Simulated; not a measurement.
# GeH4+ (doublet): one geometry, many settings at distance Ge1–H3 = 1.565 Å

What do other methods and options give for GeH4+ (doublet) at this geometry, and how long do they take?

Method: the settings change from run to run; program: unnamed code, Gaussian basis.

18 further runs of the same task are left out: 14 that didn't finish, 4 set aside as unsound or not needed.

## Step 1: What is computed

The geometry derives from a PBE0/def2-TZVP stationary point (not a proven minimum). One bond is set to the value named and the two fragments are kept rigid. No spin-orbit coupling is included. The filled d shell of Ge may be among the frozen orbitals whatever the setting's name suggests; the logs give the count.

5 atoms, charge 1, spin multiplicity 2.

Atoms are counted from 1 here; the program's logs count them from 0.

Bond lengths: Ge1–H2 1.565 Å, Ge1–H3 1.565 Å, Ge1–H4 1.565 Å, Ge1–H5 1.565 Å. Angles: H2–Ge1–H3 97.5°, H2–Ge1–H4 97.5°, H2–Ge1–H5 137.7°, H3–Ge1–H4 137.7°, H3–Ge1–H5 97.5°, H4–Ge1–H5 97.5°.

## Step 2: MP2 on ROHF/6-31G

File in.yaml:

```yaml
crystal:
  periodic: [false, false, false]
  atoms:
    - {symbol: Ge, position_ang: [0.000000, 0.000000, 0.000000]}
    - {symbol: H, position_ang: [0.561303, 1.033925, 1.032591]}
    - {symbol: H, position_ang: [-0.569863, -1.029690, 1.032135]}
    - {symbol: H, position_ang: [-0.559224, 1.030817, -1.036818]}
    - {symbol: H, position_ang: [0.567783, -1.035053, -1.027908]}
basis:
  gaussian: {orbitals: 6-31G}
total_charge: 1
magnetization: {spin_polarized: false, initial_magnetization: 1}
correlation: {method: mp2, electrons: outside_noble_gas}
scf: {lower_state_search: off}
output: {forces: true}
```

Command:

```bash
$ dft run in.yaml --threads 1 --pin off --events-out ev --progress --plain --max-ram 2393MiB
```

The log of the run:

```text
Functional definition: HF
  name "HF"
  cite "Fock, Z. Phys. 61, 126 (1930) doi:10.1007/BF01340294"
  parent pbe
  exchange = exact_x
  correlation = 0
these checks for a lower state are left out or cut short: starts, cluster_reference, orbital_swaps, neighbouring_geometries, increment
378 factors; integrals over basis functions are off by at most 3.8e-4 eV
mean field evaluation 1: about -56514.9129 eV, gradient 7.1e0 eV
mean field evaluation 2: about -56514.9146 eV, gradient 7.0e0 eV
mean field evaluation 4: about -56515.1652 eV, gradient 5.7e-1 eV
mean field evaluation 8: about -56515.1656 eV, gradient 9.6e-7 eV
mean field -56515.16563548 eV, -2076.8940297489 hartree, gradient 9.6e-6 eV, S^2 0.750000; 0 other end points of the search recorded, 0 dependent functions left out
14 core orbitals not correlated: weight in the atoms' cores, before any rotation towards them, 0.997 or more for the frozen orbitals, at most 0.002 for the correlated occupied ones
reference -56515.16563548 eV, -2076.8940297489 hartree; 4, 3 occupied and 19, 20 virtual orbitals, 378 factors
second order -1.69845626 eV of doubles, -0.07940544 eV of singles
the calculation of the forces begins
Total energy: -56516.94349719 eV, -2076.9593649614 hartree
Atom 0 at     0.000000     0.000000     0.000000 Å, force    -0.000003     0.000000    -0.000000 eV/Å
Atom 1 at     0.561303     1.033925     1.032591 Å, force     0.033255     0.140281     0.139879 eV/Å
Atom 2 at    -0.569863    -1.029690     1.032135 Å, force    -0.034415    -0.139705     0.140172 eV/Å
Atom 3 at    -0.559224     1.030817    -1.036818 Å, force    -0.032972     0.139772    -0.140451 eV/Å
Atom 4 at     0.567783    -1.035053    -1.027908 Å, force     0.034134    -0.140348    -0.139600 eV/Å
Dipole moment:     0.000000    -0.000000    -0.000000 e Å
Checks for a lower state left out: starts, cluster_reference, orbital_swaps, neighbouring_geometries, increment
```

Run time: 0.51 s. Hardware: 1 thread of Arm Neoverse V2, shared host.

## Step 3: MP2 on UHF/def2-SVP

Edit in.yaml of step 2 so:

```diff
@@ -9,7 +9,6 @@
 basis:
-  gaussian: {orbitals: 6-31G}
+  gaussian: {orbitals: def2-SVP}
 total_charge: 1
-magnetization: {spin_polarized: false, initial_magnetization: 1}
+magnetization: {spin_polarized: true, initial_magnetization: 1}
 correlation: {method: mp2, electrons: outside_noble_gas}
 scf: {lower_state_search: off}
-output: {forces: true}
```

The command is unchanged.

The log of the run (excerpt; [...] marks lines left out):

```text
Functional definition: HF
  name "HF"
  cite "Fock, Z. Phys. 61, 126 (1930) doi:10.1007/BF01340294"
  parent pbe
[...]
520 factors; integrals over basis functions are off by at most 1.3e-3 eV
[...]
mean field -56517.98958245 eV, -2076.9978078857 hartree, gradient 1.0e-6 eV, S^2 0.794096; 0 other end points of the search recorded, 0 dependent functions left out
14 core orbitals not correlated: weight in the atoms' cores, before any rotation towards them, 0.999 or more for the frozen orbitals, at most 0.001 for the correlated occupied ones
reference -56517.98958245 eV, -2076.9978078857 hartree; 4, 3 occupied and 34, 35 virtual orbitals, 520 factors
second order -2.69798231 eV of doubles, -0.00000000 eV of singles
Total energy: -56520.68756476 eV, -2077.0969569070 hartree
Checks for a lower state left out: stability, starts, cluster_reference, orbital_swaps, neighbouring_geometries, increment
```

It took 0.33 s on 1 thread of Arm Neoverse V2, shared host.

From the report: ⟨S²⟩ of the determinant 0.794 (pure doublet: 0.75).

## Step 4: MP2 on ROHF/6-31G

Edit in.yaml of step 3 so:

```diff
@@ -9,6 +9,7 @@
 basis:
-  gaussian: {orbitals: def2-SVP}
+  gaussian: {orbitals: 6-31G}
 total_charge: 1
-magnetization: {spin_polarized: true, initial_magnetization: 1}
-correlation: {method: mp2, electrons: outside_noble_gas}
-scf: {lower_state_search: off}
+magnetization: {spin_polarized: false, initial_magnetization: 1}
+correlation: {method: mp2, electrons: all}
+accuracy: high
+output: {forces: true}
```

Launched as before.

The log of the run (excerpt; [...] marks lines left out):

```text
Functional definition: HF
  name "HF"
  cite "Fock, Z. Phys. 61, 126 (1930) doi:10.1007/BF01340294"
  parent pbe
[...]
676 factors; integrals over basis functions are off by at most 3.6e-9 eV
[...]
mean field -56515.16602377 eV, -2076.8940440181 hartree, gradient 7.2e-8 eV, S^2 0.750000; 2 other end points of the search recorded, 0 dependent functions left out
[...]
reference -56515.16602377 eV, -2076.8940440181 hartree; 18, 17 occupied and 19, 20 virtual orbitals, 676 factors
second order -7.42808076 eV of doubles, -0.08025268 eV of singles
[...]
Total energy: -56522.67435721 eV, -2077.1699701829 hartree
Atom 0 at     0.000000     0.000000     0.000000 Å, force    -0.000003     0.000000    -0.000000 eV/Å
Atom 1 at     0.561303     1.033925     1.032591 Å, force    -0.003863     0.079000     0.078657 eV/Å
Atom 2 at    -0.569863    -1.029690     1.032135 Å, force     0.003211    -0.078675     0.079009 eV/Å
Atom 3 at    -0.559224     1.030817    -1.036818 Å, force     0.004023     0.078668    -0.078979 eV/Å
Atom 4 at     0.567783    -1.035053    -1.027908 Å, force    -0.003368    -0.078992    -0.078687 eV/Å
Dipole moment:     0.000000    -0.000000     0.000000 e Å
```

It took 1.4 s on 1 thread of Arm Neoverse V2, shared host.

## Step 5: CASCI(3,3)/6-31G

Edit in.yaml of step 4 so:

```diff
@@ -12,4 +12,2 @@
 magnetization: {spin_polarized: false, initial_magnetization: 1}
-correlation: {method: mp2, electrons: all}
-accuracy: high
-output: {forces: true}
+correlation: {active_space: {window: {electrons: 3, orbitals: 3}, fixed_orbitals: true, states: [{multiplicity: 2, weights: [1, 1, 1, 0.5]}], root: 0}}
```

The command is unchanged.

The log of the run (excerpt; [...] marks lines left out):

```text
Functional definition: HF
  name "HF"
  cite "Fock, Z. Phys. 61, 126 (1930) doi:10.1007/BF01340294"
  parent pbe
[...]
664 factors; integrals over basis functions are off by at most 7.9e-8 eV
[...]
mean field -56515.16602374 eV, -2076.8940440169 hartree, gradient 2.5e-7 eV, S^2 0.750000; 2 other end points of the search recorded, 0 dependent functions left out
reference -56515.16602374 eV, -2076.8940440169 hartree; 18, 17 occupied and 19, 20 virtual orbitals, 664 factors
state -56515.24955625 eV, -2076.8971137800 hartree
state -56512.86678863 eV, -2076.8095486852 hartree
state -56508.04380015 eV, -2076.6323071279 hartree
state -56505.33404342 eV, -2076.5327254046 hartree
WARN: the results are in doubt because the space or a class takes a part of the degenerate orbitals at -20.4142 eV
Total energy: -56515.24955625 eV, -2076.8971137800 hartree
In doubt: the space or a class takes a part of the degenerate orbitals at -20.4142 eV
```

Wall time 0.39 s (1 thread of Arm Neoverse V2, shared host).

From the report: 4 determinants; active occupations (of the averaged states) 1.53, 1.03, 0.44. The program marks this result as in doubt; its last lines say why.

## Step 6: HF/6-31G*

Edit in.yaml of step 5 so:

```diff
@@ -9,5 +9,6 @@
 basis:
-  gaussian: {orbitals: 6-31G}
+  gaussian: {orbitals: "6-31G*"}
 total_charge: 1
 magnetization: {spin_polarized: false, initial_magnetization: 1}
-correlation: {active_space: {window: {electrons: 3, orbitals: 3}, fixed_orbitals: true, states: [{multiplicity: 2, weights: [1, 1, 1, 0.5]}], root: 0}}
+hamiltonian: {xc: hf}
+output: {orbitals: {seedname: orbitals}}
```

Same command.

The log of the run:

```text
Functional definition: HF
  name "HF"
  cite "Fock, Z. Phys. 61, 126 (1930) doi:10.1007/BF01340294"
  parent pbe
  exchange = exact_x
  correlation = 0
438 factors; integrals over basis functions are off by at most 3.9e-4 eV
mean field evaluation 1: about -56516.5786 eV, gradient 7.7e0 eV
mean field evaluation 2: about -56516.5926 eV, gradient 7.7e0 eV
mean field evaluation 4: about -56516.9004 eV, gradient 1.3e0 eV
mean field evaluation 8: about -56516.9015 eV, gradient 7.5e-5 eV
mean field evaluation 16: about -56516.7364 eV, gradient 1.3e0 eV
mean field evaluation 32: about -56514.7670 eV, gradient 2.7e0 eV
mean field evaluation 64: about -56511.4504 eV, gradient 2.2e1 eV
mean field -56516.90153515 eV, -2076.9578228849 hartree, gradient 1.7e-5 eV, S^2 0.750000; 0 other end points of the search recorded, 0 dependent functions left out
reference -56516.90153515 eV, -2076.9578228849 hartree; 18, 17 occupied and 25, 26 virtual orbitals, 438 factors
Total energy: -56516.90153515 eV, -2076.9578228849 hartree
```

Run time: 0.51 s. Hardware: 1 thread of Arm Neoverse V2, shared host.

## Step 7: CCSDT on ROHF/6-31G

Edit in.yaml of step 6 so:

```diff
@@ -9,6 +9,7 @@
 basis:
-  gaussian: {orbitals: "6-31G*"}
+  gaussian: {orbitals: 6-31G}
 total_charge: 1
 magnetization: {spin_polarized: false, initial_magnetization: 1}
-hamiltonian: {xc: hf}
-output: {orbitals: {seedname: orbitals}}
+correlation: {method: ccsdt, electrons: outside_noble_gas}
+scf: {omitted_lower_state_checks: [cluster_reference]}
+output: {forces: true}
```

Launched as before.

The log of the run (excerpt; [...] marks lines left out):

```text
Functional definition: HF
  name "HF"
  cite "Fock, Z. Phys. 61, 126 (1930) doi:10.1007/BF01340294"
  parent pbe
[...]
664 factors; integrals over basis functions are off by at most 7.9e-8 eV
[...]
mean field -56515.16602374 eV, -2076.8940440169 hartree, gradient 2.5e-7 eV, S^2 0.750000; 2 other end points of the search recorded, 0 dependent functions left out
14 core orbitals not correlated: weight in the atoms' cores, before any rotation towards them, 0.997 or more for the frozen orbitals, at most 0.002 for the correlated occupied ones
reference -56515.16602374 eV, -2076.8940440169 hartree; 4, 3 occupied and 19, 20 virtual orbitals, 664 factors
second order -1.69851075 eV of doubles, -0.07940703 eV of singles
cycle   1  -2.25868933 eV  change   -4.8e-1 eV  update   6.8e-2
[...]
cycle  13  -2.60698901 eV  change    7.2e-8 eV  update   1.1e-7
[...]
Total energy: -56517.77301274 eV, -2076.9898490959 hartree
Atom 0 at     0.000000     0.000000     0.000000 Å, force    -0.000003     0.000000    -0.000000 eV/Å
Atom 1 at     0.561303     1.033925     1.032591 Å, force     0.148263     0.296989     0.296539 eV/Å
Atom 2 at    -0.569863    -1.029690     1.032135 Å, force    -0.150721    -0.295770     0.296514 eV/Å
Atom 3 at    -0.559224     1.030817    -1.036818 Å, force    -0.147665     0.296068    -0.297751 eV/Å
Atom 4 at     0.567783    -1.035053    -1.027908 Å, force     0.150125    -0.297287    -0.295301 eV/Å
Dipole moment:     0.000000    -0.000000     0.000000 e Å
Checks for a lower state left out: cluster_reference
```

It took 4.3 s on 1 thread of Arm Neoverse V2, shared host.

From the report: correlation -2.6070 eV; T1 0.021; largest double amplitude 0.07.

## Step 8: All runs side by side

Where basis and cores are those of an earlier FCI/6-31G run (-56517.7734 eV), and the state is the same kind, the miss against it is given. † marks a result that the program doubts.

| level | correlated | functions | energy (eV) | from FCI (meV) | time |
| --- | --- | --- | --- | --- | --- |
| MP2 on ROHF/6-31G | outside noble gas | 37 | -56516.9435 | 829.9 | 0.51 s |
| MP2 on UHF/def2-SVP | outside noble gas | 52 | -56520.6876 |  | 0.33 s |
| MP2 on ROHF/6-31G | all | 37 | -56522.6744 |  | 1.4 s |
| CASCI(3,3)/6-31G (lowest root of an average) † |  | 37 | -56515.2496 |  | 0.39 s |
| HF/6-31G* |  | 43 | -56516.9015 |  | 0.51 s |
| CCSDT on ROHF/6-31G | outside noble gas | 37 | -56517.7730 | 0.4 | 4.3 s |

## Step 9: What came out

| quantity | value |
| --- | --- |
| runs | 6 |
| quickest | MP2 on UHF/def2-SVP, 0.33 s |
| slowest | CCSDT on ROHF/6-31G, 4.3 s |

What this shows: Total energies in different bases, with other cores or another treatment of relativity can't be set against each other. CCSDT on ROHF/6-31G took 13 times as long as MP2 on UHF/def2-SVP; the jobs differ in more than the method. Among the correlated runs with a miss given, it spans +0 to +830 meV.
